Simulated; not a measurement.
# ZrH₄+ (quartet): the correlation ladder, def2-TZVPP

Aim: climb from Hartree-Fock through coupled cluster for ZrH₄+ (quartet) at one geometry and basis, and see what each rung misses.

Computed with an electronic-structure code, Gaussian basis. Level: def2-TZVPP, core rule «outside noble gas», up to 4 orbitals frozen.

Plan: UHF; CCSD(T) on ROHF; CCSD(T) on UHF; CCSDT(Q) on ROHF; CCSDT(Q) on UHF.

13 further runs of the same task are left out: 7 for a known fault of the program, 6 set aside as unsound or not needed.

## (1) The geometry

The geometry is a PBE0/def2-TZVP stationary point (not a proven minimum) of the parent state, kept for this charge and spin. No spin-orbit coupling is included. Elements past krypton take def2 core potentials.

5 atoms, charge 1, spin multiplicity 4.

Atoms are counted from 1 here; the program's logs count them from 0.

Bond lengths: Zr1–H2 1.937 Å, Zr1–H3 1.937 Å, Zr1–H4 1.937 Å, Zr1–H5 1.937 Å. Angles: H2–Zr1–H3 129.6°, H2–Zr1–H4 27.6°, H2–Zr1–H5 138.7°, H3–Zr1–H4 138.7°, H3–Zr1–H5 27.6°, H4–Zr1–H5 129.6°.

In the tables R marks a restricted open-shell determinant and U an unrestricted one; energies count from the table's Hartree-Fock row.

## (2) UHF

Input file in.yaml:

```yaml
crystal:
  periodic: [false, false, false]
  atoms:
    - {symbol: Zr, position_ang: [0.000000, 0.028898, 0.000000]}
    - {symbol: H, position_ang: [0.462564, -0.653853, -1.752161]}
    - {symbol: H, position_ang: [0.462564, -0.653853, 1.752161]}
    - {symbol: H, position_ang: [-0.462564, -0.653853, -1.752161]}
    - {symbol: H, position_ang: [-0.462564, -0.653853, 1.752161]}
basis:
  gaussian: {orbitals: def2-TZVPP}
total_charge: 1
magnetization: {spin_polarized: true, initial_magnetization: 3}
hamiltonian: {xc: hf}
output: {orbitals: {seedname: orbitals}}
```

Launch:

```sh
$ dft run in.yaml --threads 1 --pin off --events-out ev --progress --plain --max-ram 4096MiB --backend cpu
```

Log:

```text
Functional definition: HF
  name "HF"
  cite "Fock, Z. Phys. 61, 126 (1930) doi:10.1007/BF01340294"
  parent pbe
  exchange = exact_x
  correlation = 0
682 factors; their error is unknown
mean field evaluation 1: about -1316.9804 eV, gradient 1.2e1 eV
mean field evaluation 2: about -1318.4731 eV, gradient 6.0e0 eV
mean field evaluation 4: about -1318.9668 eV, gradient 1.4e0 eV
mean field evaluation 8: about -1319.1061 eV, gradient 2.7e-1 eV
mean field evaluation 16: about -1319.2117 eV, gradient 2.2e-4 eV
mean field evaluation 32: about -1319.0824 eV, gradient 9.8e-1 eV
mean field evaluation 64: about -1318.9901 eV, gradient 5.6e-1 eV
mean field evaluation 96: about -1319.1204 eV, gradient 4.7e-1 eV
mean field evaluation 128: about -1318.5624 eV, gradient 2.0e0 eV
mean field evaluation 160: about -1318.9359 eV, gradient 3.2e-3 eV
mean field evaluation 192: about -1319.2117 eV, gradient 7.5e-3 eV
mean field -1319.21169377 eV, -48.4801355522 hartree, gradient 6.0e-6 eV, S^2 3.760320; 4 other end points of the search recorded, 0 dependent functions left out
reference -1319.21169377 eV, -48.4801355522 hartree; 9, 6 occupied and 103, 106 virtual orbitals, 682 factors
Total energy: -1319.21169377 eV, -48.4801355522 hartree
```

Run time: 3.6 s. Hardware: 1 thread of AMD EPYC 7R13, shared host; peak memory 0.25 GiB.

From the report: ⟨S²⟩ of the determinant 3.760 (pure quartet: 3.75).

## (3) CCSD(T) on ROHF

Edit in.yaml of step 2 so:

```diff
@@ -11,4 +11,4 @@
 total_charge: 1
-magnetization: {spin_polarized: true, initial_magnetization: 3}
-hamiltonian: {xc: hf}
-output: {orbitals: {seedname: orbitals}}
+magnetization: {spin_polarized: false, initial_magnetization: 3}
+correlation: {method: ccsd_t, electrons: outside_noble_gas}
+output: {forces: true}
```

Launch:

```sh
$ dft run in.yaml --threads 2 --pin off --events-out ev --progress --plain --max-ram 24576MiB --backend cuda --devices 0, --max-vram 18GiB
```

Log:

```text
Functional definition: HF
  name "HF"
  cite "Fock, Z. Phys. 61, 126 (1930) doi:10.1007/BF01340294"
  parent pbe
  exchange = exact_x
  correlation = 0
666 factors; integrals over basis functions are off by at most 7.4e-4 eV
mean field evaluation 1: about -1317.5562 eV, gradient 1.3e1 eV
mean field evaluation 2: about -1317.5615 eV, gradient 1.3e1 eV
mean field evaluation 4: about -1318.9277 eV, gradient 2.2e0 eV
mean field evaluation 8: about -1319.0464 eV, gradient 2.4e-1 eV
mean field evaluation 16: about -1319.0568 eV, gradient 2.4e-6 eV
mean field evaluation 32: about -1319.0567 eV, gradient 2.9e-2 eV
mean field evaluation 64: about -1318.7916 eV, gradient 5.8e-3 eV
mean field evaluation 96: about -1318.8153 eV, gradient 5.6e-1 eV
mean field evaluation 128: about -1318.7008 eV, gradient 4.8e0 eV
mean field evaluation 160: about -1318.8996 eV, gradient 3.6e0 eV
mean field evaluation 192: about -1318.8054 eV, gradient 1.8e-1 eV
mean field evaluation 224: about -1317.9296 eV, gradient 7.7e-1 eV
mean field evaluation 256: about -1318.7127 eV, gradient 2.6e0 eV
mean field evaluation 288: about -1316.3456 eV, gradient 1.6e1 eV
mean field evaluation 320: about -1318.4810 eV, gradient 3.7e-4 eV
mean field evaluation 352: about -1316.8859 eV, gradient 2.5e0 eV
mean field evaluation 384: about -1316.3927 eV, gradient 1.0e1 eV
mean field evaluation 416: about -1317.5639 eV, gradient 2.7e-2 eV
mean field evaluation 448: about -1317.4764 eV, gradient 2.3e-3 eV
mean field evaluation 480: about -1315.8622 eV, gradient 4.6e-1 eV
mean field evaluation 512: about -1316.2240 eV, gradient 8.6e-3 eV
mean field evaluation 544: about -1318.7915 eV, gradient 5.5e-2 eV
mean field evaluation 576: about -1318.5486 eV, gradient 3.7e-2 eV
mean field evaluation 608: about -1317.9507 eV, gradient 3.4e-1 eV
mean field evaluation 640: about -1317.5639 eV, gradient 7.7e-3 eV
mean field evaluation 672: about -1317.4764 eV, gradient 3.8e-3 eV
mean field evaluation 704: about -1317.0537 eV, gradient 8.3e0 eV
mean field evaluation 736: about -1316.5598 eV, gradient 8.8e0 eV
mean field evaluation 768: about -1316.2159 eV, gradient 4.4e-1 eV
mean field evaluation 800: about -1315.8540 eV, gradient 2.6e-2 eV
mean field evaluation 832: about -1315.5735 eV, gradient 6.3e0 eV
mean field evaluation 864: about -1318.5486 eV, gradient 4.2e-3 eV
mean field evaluation 896: about -1319.0568 eV, gradient 1.1e-3 eV
mean field evaluation 928: about -1315.6339 eV, gradient 1.1e1 eV
mean field evaluation 960: about -1317.9823 eV, gradient 7.0e-1 eV
mean field evaluation 992: about -1317.4530 eV, gradient 4.9e-1 eV
mean field evaluation 1024: about -1316.6921 eV, gradient 2.3e0 eV
mean field evaluation 1056: about -1314.7467 eV, gradient 1.1e1 eV
mean field evaluation 1088: about -1317.1527 eV, gradient 1.9e-3 eV
mean field evaluation 1120: about -1316.5120 eV, gradient 1.5e-4 eV
mean field evaluation 1152: about -1316.2135 eV, gradient 3.9e-1 eV
mean field evaluation 1184: about -1316.0358 eV, gradient 2.3e0 eV
mean field evaluation 1216: about -1318.7910 eV, gradient 1.6e-1 eV
mean field evaluation 1248: about -1318.5175 eV, gradient 2.0e0 eV
mean field evaluation 1280: about -1316.2240 eV, gradient 2.3e-4 eV
mean field -1319.05678071 eV, -48.4744426024 hartree, gradient 3.0e-6 eV, S^2 3.750000; 34 other end points of the search recorded, 0 dependent functions left out
mean field evaluation 1312: about -1319.1950 eV, gradient 1.9e0 eV
mean field evaluation 1344: about -1318.4432 eV, gradient 6.1e-1 eV
mean field evaluation 1376: about -1318.9045 eV, gradient 6.2e0 eV
mean field evaluation 1408: about -1318.9503 eV, gradient 1.7e0 eV
determinant -1319.05678071 eV, -48.4744426024 hartree, with singles and doubles -1322.66707183 eV, -48.6071183538 hartree
determinant -1318.79155921 eV, -48.4646958918 hartree, with singles and doubles -1322.37403404 eV, -48.5963494138 hartree
determinant -1318.54861075 eV, -48.4557677006 hartree, with singles and doubles -1322.19147533 eV, -48.5896405048 hartree
determinant -1318.48103863 eV, -48.4532844713 hartree, with singles and doubles -1322.14625509 eV, -48.5879786918 hartree
determinant -1318.26640689 eV, -48.4453969001 hartree, with singles and doubles -1321.88148379 eV, -48.5782485258 hartree
determinant -1317.90231308 eV, -48.4320166993 hartree, with singles and doubles -1321.70080437 eV, -48.5716086797 hartree
determinant -1317.56389037 eV, -48.4195798942 hartree, with singles and doubles -1321.15456097 eV, -48.5515346049 hartree
determinant -1317.47644267 eV, -48.4163662506 hartree, with singles and doubles -1321.01565450 eV, -48.5464298862 hartree
determinant -1317.38631739 eV, -48.4130542075 hartree, with singles and doubles -1320.85878720 eV, -48.5406651194 hartree
determinant -1317.15273928 eV, -48.4044703704 hartree, with singles and doubles -1320.70889890 eV, -48.5351568260 hartree
determinant -1316.91897728 eV, -48.3958797754 hartree, with singles and doubles -1320.43953375 eV, -48.5252578394 hartree
determinant -1316.64613022 eV, -48.3858528307 hartree, with singles and doubles -1320.19102361 eV, -48.5161252601 hartree
determinant -1316.51203623 eV, -48.3809249675 hartree, with singles and doubles -1320.02391178 eV, -48.5099840137 hartree
determinant -1316.22404097 eV, -48.3703413369 hartree, with singles and doubles -1319.55919791 eV, -48.4929060939 hartree
determinant -1316.05132348 eV, -48.3639940864 hartree, with singles and doubles -1319.67110498 eV, -48.4970186026 hartree
determinant -1315.85396874 eV, -48.3567414334 hartree, with singles and doubles -1319.21854619 eV, -48.4803873741 hartree
determinant -1315.69143295 eV, -48.3507683531 hartree, with singles and doubles -1318.99450352 eV, -48.4721539576 hartree
determinant -1319.05678071 eV, -48.4744426024 hartree, with singles and doubles -1322.55857457 eV, -48.6031311531 hartree
determinant -1318.79155921 eV, -48.4646958918 hartree, with singles and doubles -1322.26403653 eV, -48.5923070796 hartree
determinant -1318.54861075 eV, -48.4557677006 hartree, with singles and doubles -1322.08833787 eV, -48.5858502729 hartree
determinant -1318.48103863 eV, -48.4532844713 hartree, with singles and doubles -1322.04054479 eV, -48.5840939096 hartree
4 core orbitals not correlated: weight in the atoms' cores, before any rotation towards them, 0.995 or more for the frozen orbitals, at most 0.004 for the correlated occupied ones
reference -1319.05678071 eV, -48.4744426024 hartree; 5, 2 occupied and 103, 106 virtual orbitals, 666 factors
second order -2.85755393 eV of doubles, -0.02270486 eV of singles
cycle   1  -3.50179409 eV  change   -2.3e-7 eV  update   4.0e-6
cycle   2  -3.50179375 eV  change    3.3e-7 eV  update   3.0e-6
cycle   3  -3.50179343 eV  change    3.3e-7 eV  update   1.9e-6
cycle   4  -3.50179281 eV  change    6.2e-7 eV  update   1.0e-6
cycle   5  -3.50179273 eV  change    7.6e-8 eV  update   5.9e-7
cycle   6  -3.50179275 eV  change   -1.6e-8 eV  update   3.9e-7
cycle   7  -3.50179280 eV  change   -5.7e-8 eV  update   2.5e-7
cycle   8  -3.50179277 eV  change    3.6e-8 eV  update   1.9e-7
cycle   9  -3.50179272 eV  change    4.7e-8 eV  update   1.5e-7
cycle  10  -3.50179270 eV  change    2.5e-8 eV  update   1.2e-7
perturbative correction -0.07327795 eV, -0.0026929150 hartree
the calculation of the forces begins
Total energy: -1322.63185136 eV, -48.6058240254 hartree
Atom 0 at     0.000000     0.028898     0.000000 Å, force     0.000000     2.003576     0.000000 eV/Å
Atom 1 at     0.462564    -0.653853    -1.752161 Å, force    -1.955243    -0.500894    -0.749324 eV/Å
Atom 2 at     0.462564    -0.653853     1.752161 Å, force    -1.955243    -0.500894     0.749324 eV/Å
Atom 3 at    -0.462564    -0.653853    -1.752161 Å, force     1.955243    -0.500894    -0.749324 eV/Å
Atom 4 at    -0.462564    -0.653853     1.752161 Å, force     1.955243    -0.500894     0.749324 eV/Å
Dipole moment:    -0.000000     0.263577     0.000000 e Å
```

Run time: 48 s. Hardware: 1 × H100 (card shared with other runs) with 2 threads of AMD EPYC 7R13, shared host; peak host memory 1.1 GiB.

From the report: correlation -3.5751 eV; T1 0.018; largest double amplitude 0.03.

## (4) CCSD(T) on UHF

Edit in.yaml of step 3 so:

```diff
@@ -11,3 +11,3 @@
 total_charge: 1
-magnetization: {spin_polarized: false, initial_magnetization: 3}
+magnetization: {spin_polarized: true, initial_magnetization: 3}
 correlation: {method: ccsd_t, electrons: outside_noble_gas}
```

The command is unchanged.

Log:

```text
Functional definition: HF
  name "HF"
  cite "Fock, Z. Phys. 61, 126 (1930) doi:10.1007/BF01340294"
  parent pbe
  exchange = exact_x
  correlation = 0
666 factors; integrals over basis functions are off by at most 7.4e-4 eV
mean field evaluation 1: about -1317.0715 eV, gradient 1.2e1 eV
mean field evaluation 2: about -1317.0770 eV, gradient 1.2e1 eV
mean field evaluation 4: about -1318.8669 eV, gradient 2.6e0 eV
mean field evaluation 8: about -1319.1774 eV, gradient 4.5e-1 eV
mean field evaluation 16: about -1319.2118 eV, gradient 4.3e-5 eV
mean field evaluation 32: about -1319.2023 eV, gradient 1.7e-1 eV
mean field evaluation 64: about -1317.0964 eV, gradient 9.5e0 eV
mean field evaluation 96: about -1318.7503 eV, gradient 6.5e-1 eV
mean field evaluation 128: about -1318.7131 eV, gradient 4.0e-1 eV
mean field evaluation 160: about -1319.2004 eV, gradient 1.5e0 eV
mean field evaluation 192: about -1318.7093 eV, gradient 1.9e-3 eV
mean field evaluation 224: about -1318.4244 eV, gradient 4.1e-3 eV
mean field evaluation 256: about -1318.7093 eV, gradient 7.4e-4 eV
mean field evaluation 288: about -1318.0327 eV, gradient 1.3e-1 eV
mean field evaluation 320: about -1317.2930 eV, gradient 5.9e-4 eV
mean field evaluation 352: about -1317.6902 eV, gradient 2.2e-2 eV
mean field evaluation 384: about -1317.6088 eV, gradient 2.2e-1 eV
mean field evaluation 416: about -1317.3386 eV, gradient 9.3e-1 eV
mean field evaluation 448: about -1316.7499 eV, gradient 5.6e-3 eV
mean field evaluation 480: about -1316.0547 eV, gradient 2.1e0 eV
mean field evaluation 512: about -1316.3426 eV, gradient 2.8e-1 eV
mean field evaluation 544: about -1318.6432 eV, gradient 4.4e0 eV
mean field evaluation 576: about -1318.6025 eV, gradient 2.3e-4 eV
mean field evaluation 608: about -1318.4242 eV, gradient 7.8e-2 eV
mean field evaluation 640: about -1317.5062 eV, gradient 1.5e0 eV
mean field evaluation 672: about -1317.6871 eV, gradient 1.9e-1 eV
mean field evaluation 704: about -1317.5600 eV, gradient 7.9e-1 eV
mean field evaluation 736: about -1316.8930 eV, gradient 9.1e-1 eV
mean field evaluation 768: about -1316.6409 eV, gradient 7.8e-2 eV
mean field evaluation 800: about -1315.8111 eV, gradient 5.6e-1 eV
mean field evaluation 832: about -1316.3535 eV, gradient 1.4e-3 eV
mean field evaluation 864: about -1315.7024 eV, gradient 2.5e0 eV
mean field evaluation 896: about -1318.7091 eV, gradient 6.8e-2 eV
mean field evaluation 928: about -1319.2118 eV, gradient 1.4e-2 eV
mean field evaluation 960: about -1318.7724 eV, gradient 6.2e-1 eV
mean field evaluation 992: about -1317.6159 eV, gradient 1.3e-1 eV
mean field evaluation 1024: about -1318.4244 eV, gradient 5.5e-4 eV
mean field evaluation 1056: about -1317.5579 eV, gradient 2.8e-3 eV
mean field evaluation 1088: about -1316.3535 eV, gradient 7.0e-4 eV
mean field -1319.21177578 eV, -48.4801385662 hartree, gradient 3.0e-6 eV, S^2 3.760320; 32 other end points of the search recorded, 0 dependent functions left out
determinant -1319.21177578 eV, -48.4801385662 hartree, with singles and doubles -1322.76387238 eV, -48.6106757084 hartree
determinant -1318.93600820 eV, -48.4700042944 hartree, with singles and doubles -1322.47547815 eV, -48.6000774161 hartree
determinant -1318.70933101 eV, -48.4616740614 hartree, with singles and doubles -1322.28868954 eV, -48.5932130610 hartree
determinant -1318.60248252 eV, -48.4577474517 hartree, with singles and doubles -1322.22080465 eV, -48.5907183374 hartree
determinant -1318.42439586 eV, -48.4512028877 hartree, with singles and doubles -1321.98175753 eV, -48.5819335179 hartree
determinant -1318.02779941 eV, -48.4366282370 hartree, with singles and doubles -1321.76791372 eV, -48.5740749026 hartree
determinant -1317.69021414 eV, -48.4242222070 hartree, with singles and doubles -1321.24814369 eV, -48.5549737063 hartree
determinant -1317.61901430 eV, -48.4216056615 hartree, with singles and doubles -1321.12071456 eV, -48.5502907723 hartree
determinant -1317.55787578 eV, -48.4193588622 hartree, with singles and doubles -1320.93478187 eV, -48.5434578718 hartree
determinant -1317.29301364 eV, -48.4096253581 hartree, with singles and doubles -1320.82475399 eV, -48.5394144221 hartree
determinant -1316.74992465 eV, -48.3896672056 hartree, with singles and doubles -1320.23340305 eV, -48.5176826756 hartree
determinant -1316.69441513 eV, -48.3876272685 hartree, with singles and doubles -1320.34583646 eV, -48.5218145273 hartree
determinant -1316.64080435 eV, -48.3856571087 hartree, with singles and doubles -1320.10655107 eV, -48.5130209515 hartree
determinant -1316.44058114 eV, -48.3782990413 hartree, with singles and doubles -1319.96324310 eV, -48.5077544809 hartree
determinant -1316.35348613 eV, -48.3750983588 hartree, with singles and doubles -1319.64506689 eV, -48.4960617207 hartree
determinant -1315.82408663 eV, -48.3556432862 hartree, with singles and doubles -1319.10041873 eV, -48.4760462699 hartree
determinant -1319.21177578 eV, -48.4801385662 hartree, with singles and doubles -1322.65964174 eV, -48.6068453030 hartree
determinant -1318.93600820 eV, -48.4700042944 hartree, with singles and doubles -1322.36907453 eV, -48.5961671550 hartree
determinant -1318.70933101 eV, -48.4616740614 hartree, with singles and doubles -1322.18963144 eV, -48.5895727430 hartree
determinant -1318.60248252 eV, -48.4577474517 hartree, with singles and doubles -1322.11316719 eV, -48.5867627337 hartree
4 core orbitals not correlated: weight in the atoms' cores, before any rotation towards them, 0.995 or more for the frozen orbitals, at most 0.004 for the correlated occupied ones
reference -1319.21177578 eV, -48.4801385662 hartree; 5, 2 occupied and 103, 106 virtual orbitals, 666 factors
second order -2.82477491 eV of doubles, -0.00000000 eV of singles
cycle   1  -3.44786591 eV  change    4.5e-8 eV  update   2.6e-6
cycle   2  -3.44786559 eV  change    3.2e-7 eV  update   1.9e-6
cycle   3  -3.44786533 eV  change    2.6e-7 eV  update   1.2e-6
cycle   4  -3.44786505 eV  change    2.7e-7 eV  update   5.9e-7
cycle   5  -3.44786498 eV  change    7.0e-8 eV  update   3.0e-7
cycle   6  -3.44786499 eV  change   -1.1e-8 eV  update   1.7e-7
cycle   7  -3.44786499 eV  change    7.1e-9 eV  update   8.7e-8
perturbative correction -0.07089495 eV, -0.0026053414 hartree
the calculation of the forces begins
Total energy: -1322.73053572 eV, -48.6094506089 hartree
Atom 0 at     0.000000     0.028898     0.000000 Å, force     0.000000     2.012364     0.000000 eV/Å
Atom 1 at     0.462564    -0.653853    -1.752161 Å, force    -1.981413    -0.503091    -0.756732 eV/Å
Atom 2 at     0.462564    -0.653853     1.752161 Å, force    -1.981413    -0.503091     0.756732 eV/Å
Atom 3 at    -0.462564    -0.653853    -1.752161 Å, force     1.981413    -0.503091    -0.756732 eV/Å
Atom 4 at    -0.462564    -0.653853     1.752161 Å, force     1.981413    -0.503091     0.756732 eV/Å
Dipole moment:    -0.000000     0.258225    -0.000000 e Å
```

Wall time 27 s (1 × H100 (card shared with other runs) with 2 threads of AMD EPYC 7R13, shared host); peak host memory 1.1 GiB.

From the report: ⟨S²⟩ of the determinant 3.760 (pure quartet: 3.75); correlation -3.5188 eV; T1 0.015; largest double amplitude 0.02.

(Continued in part 2 of 2.)
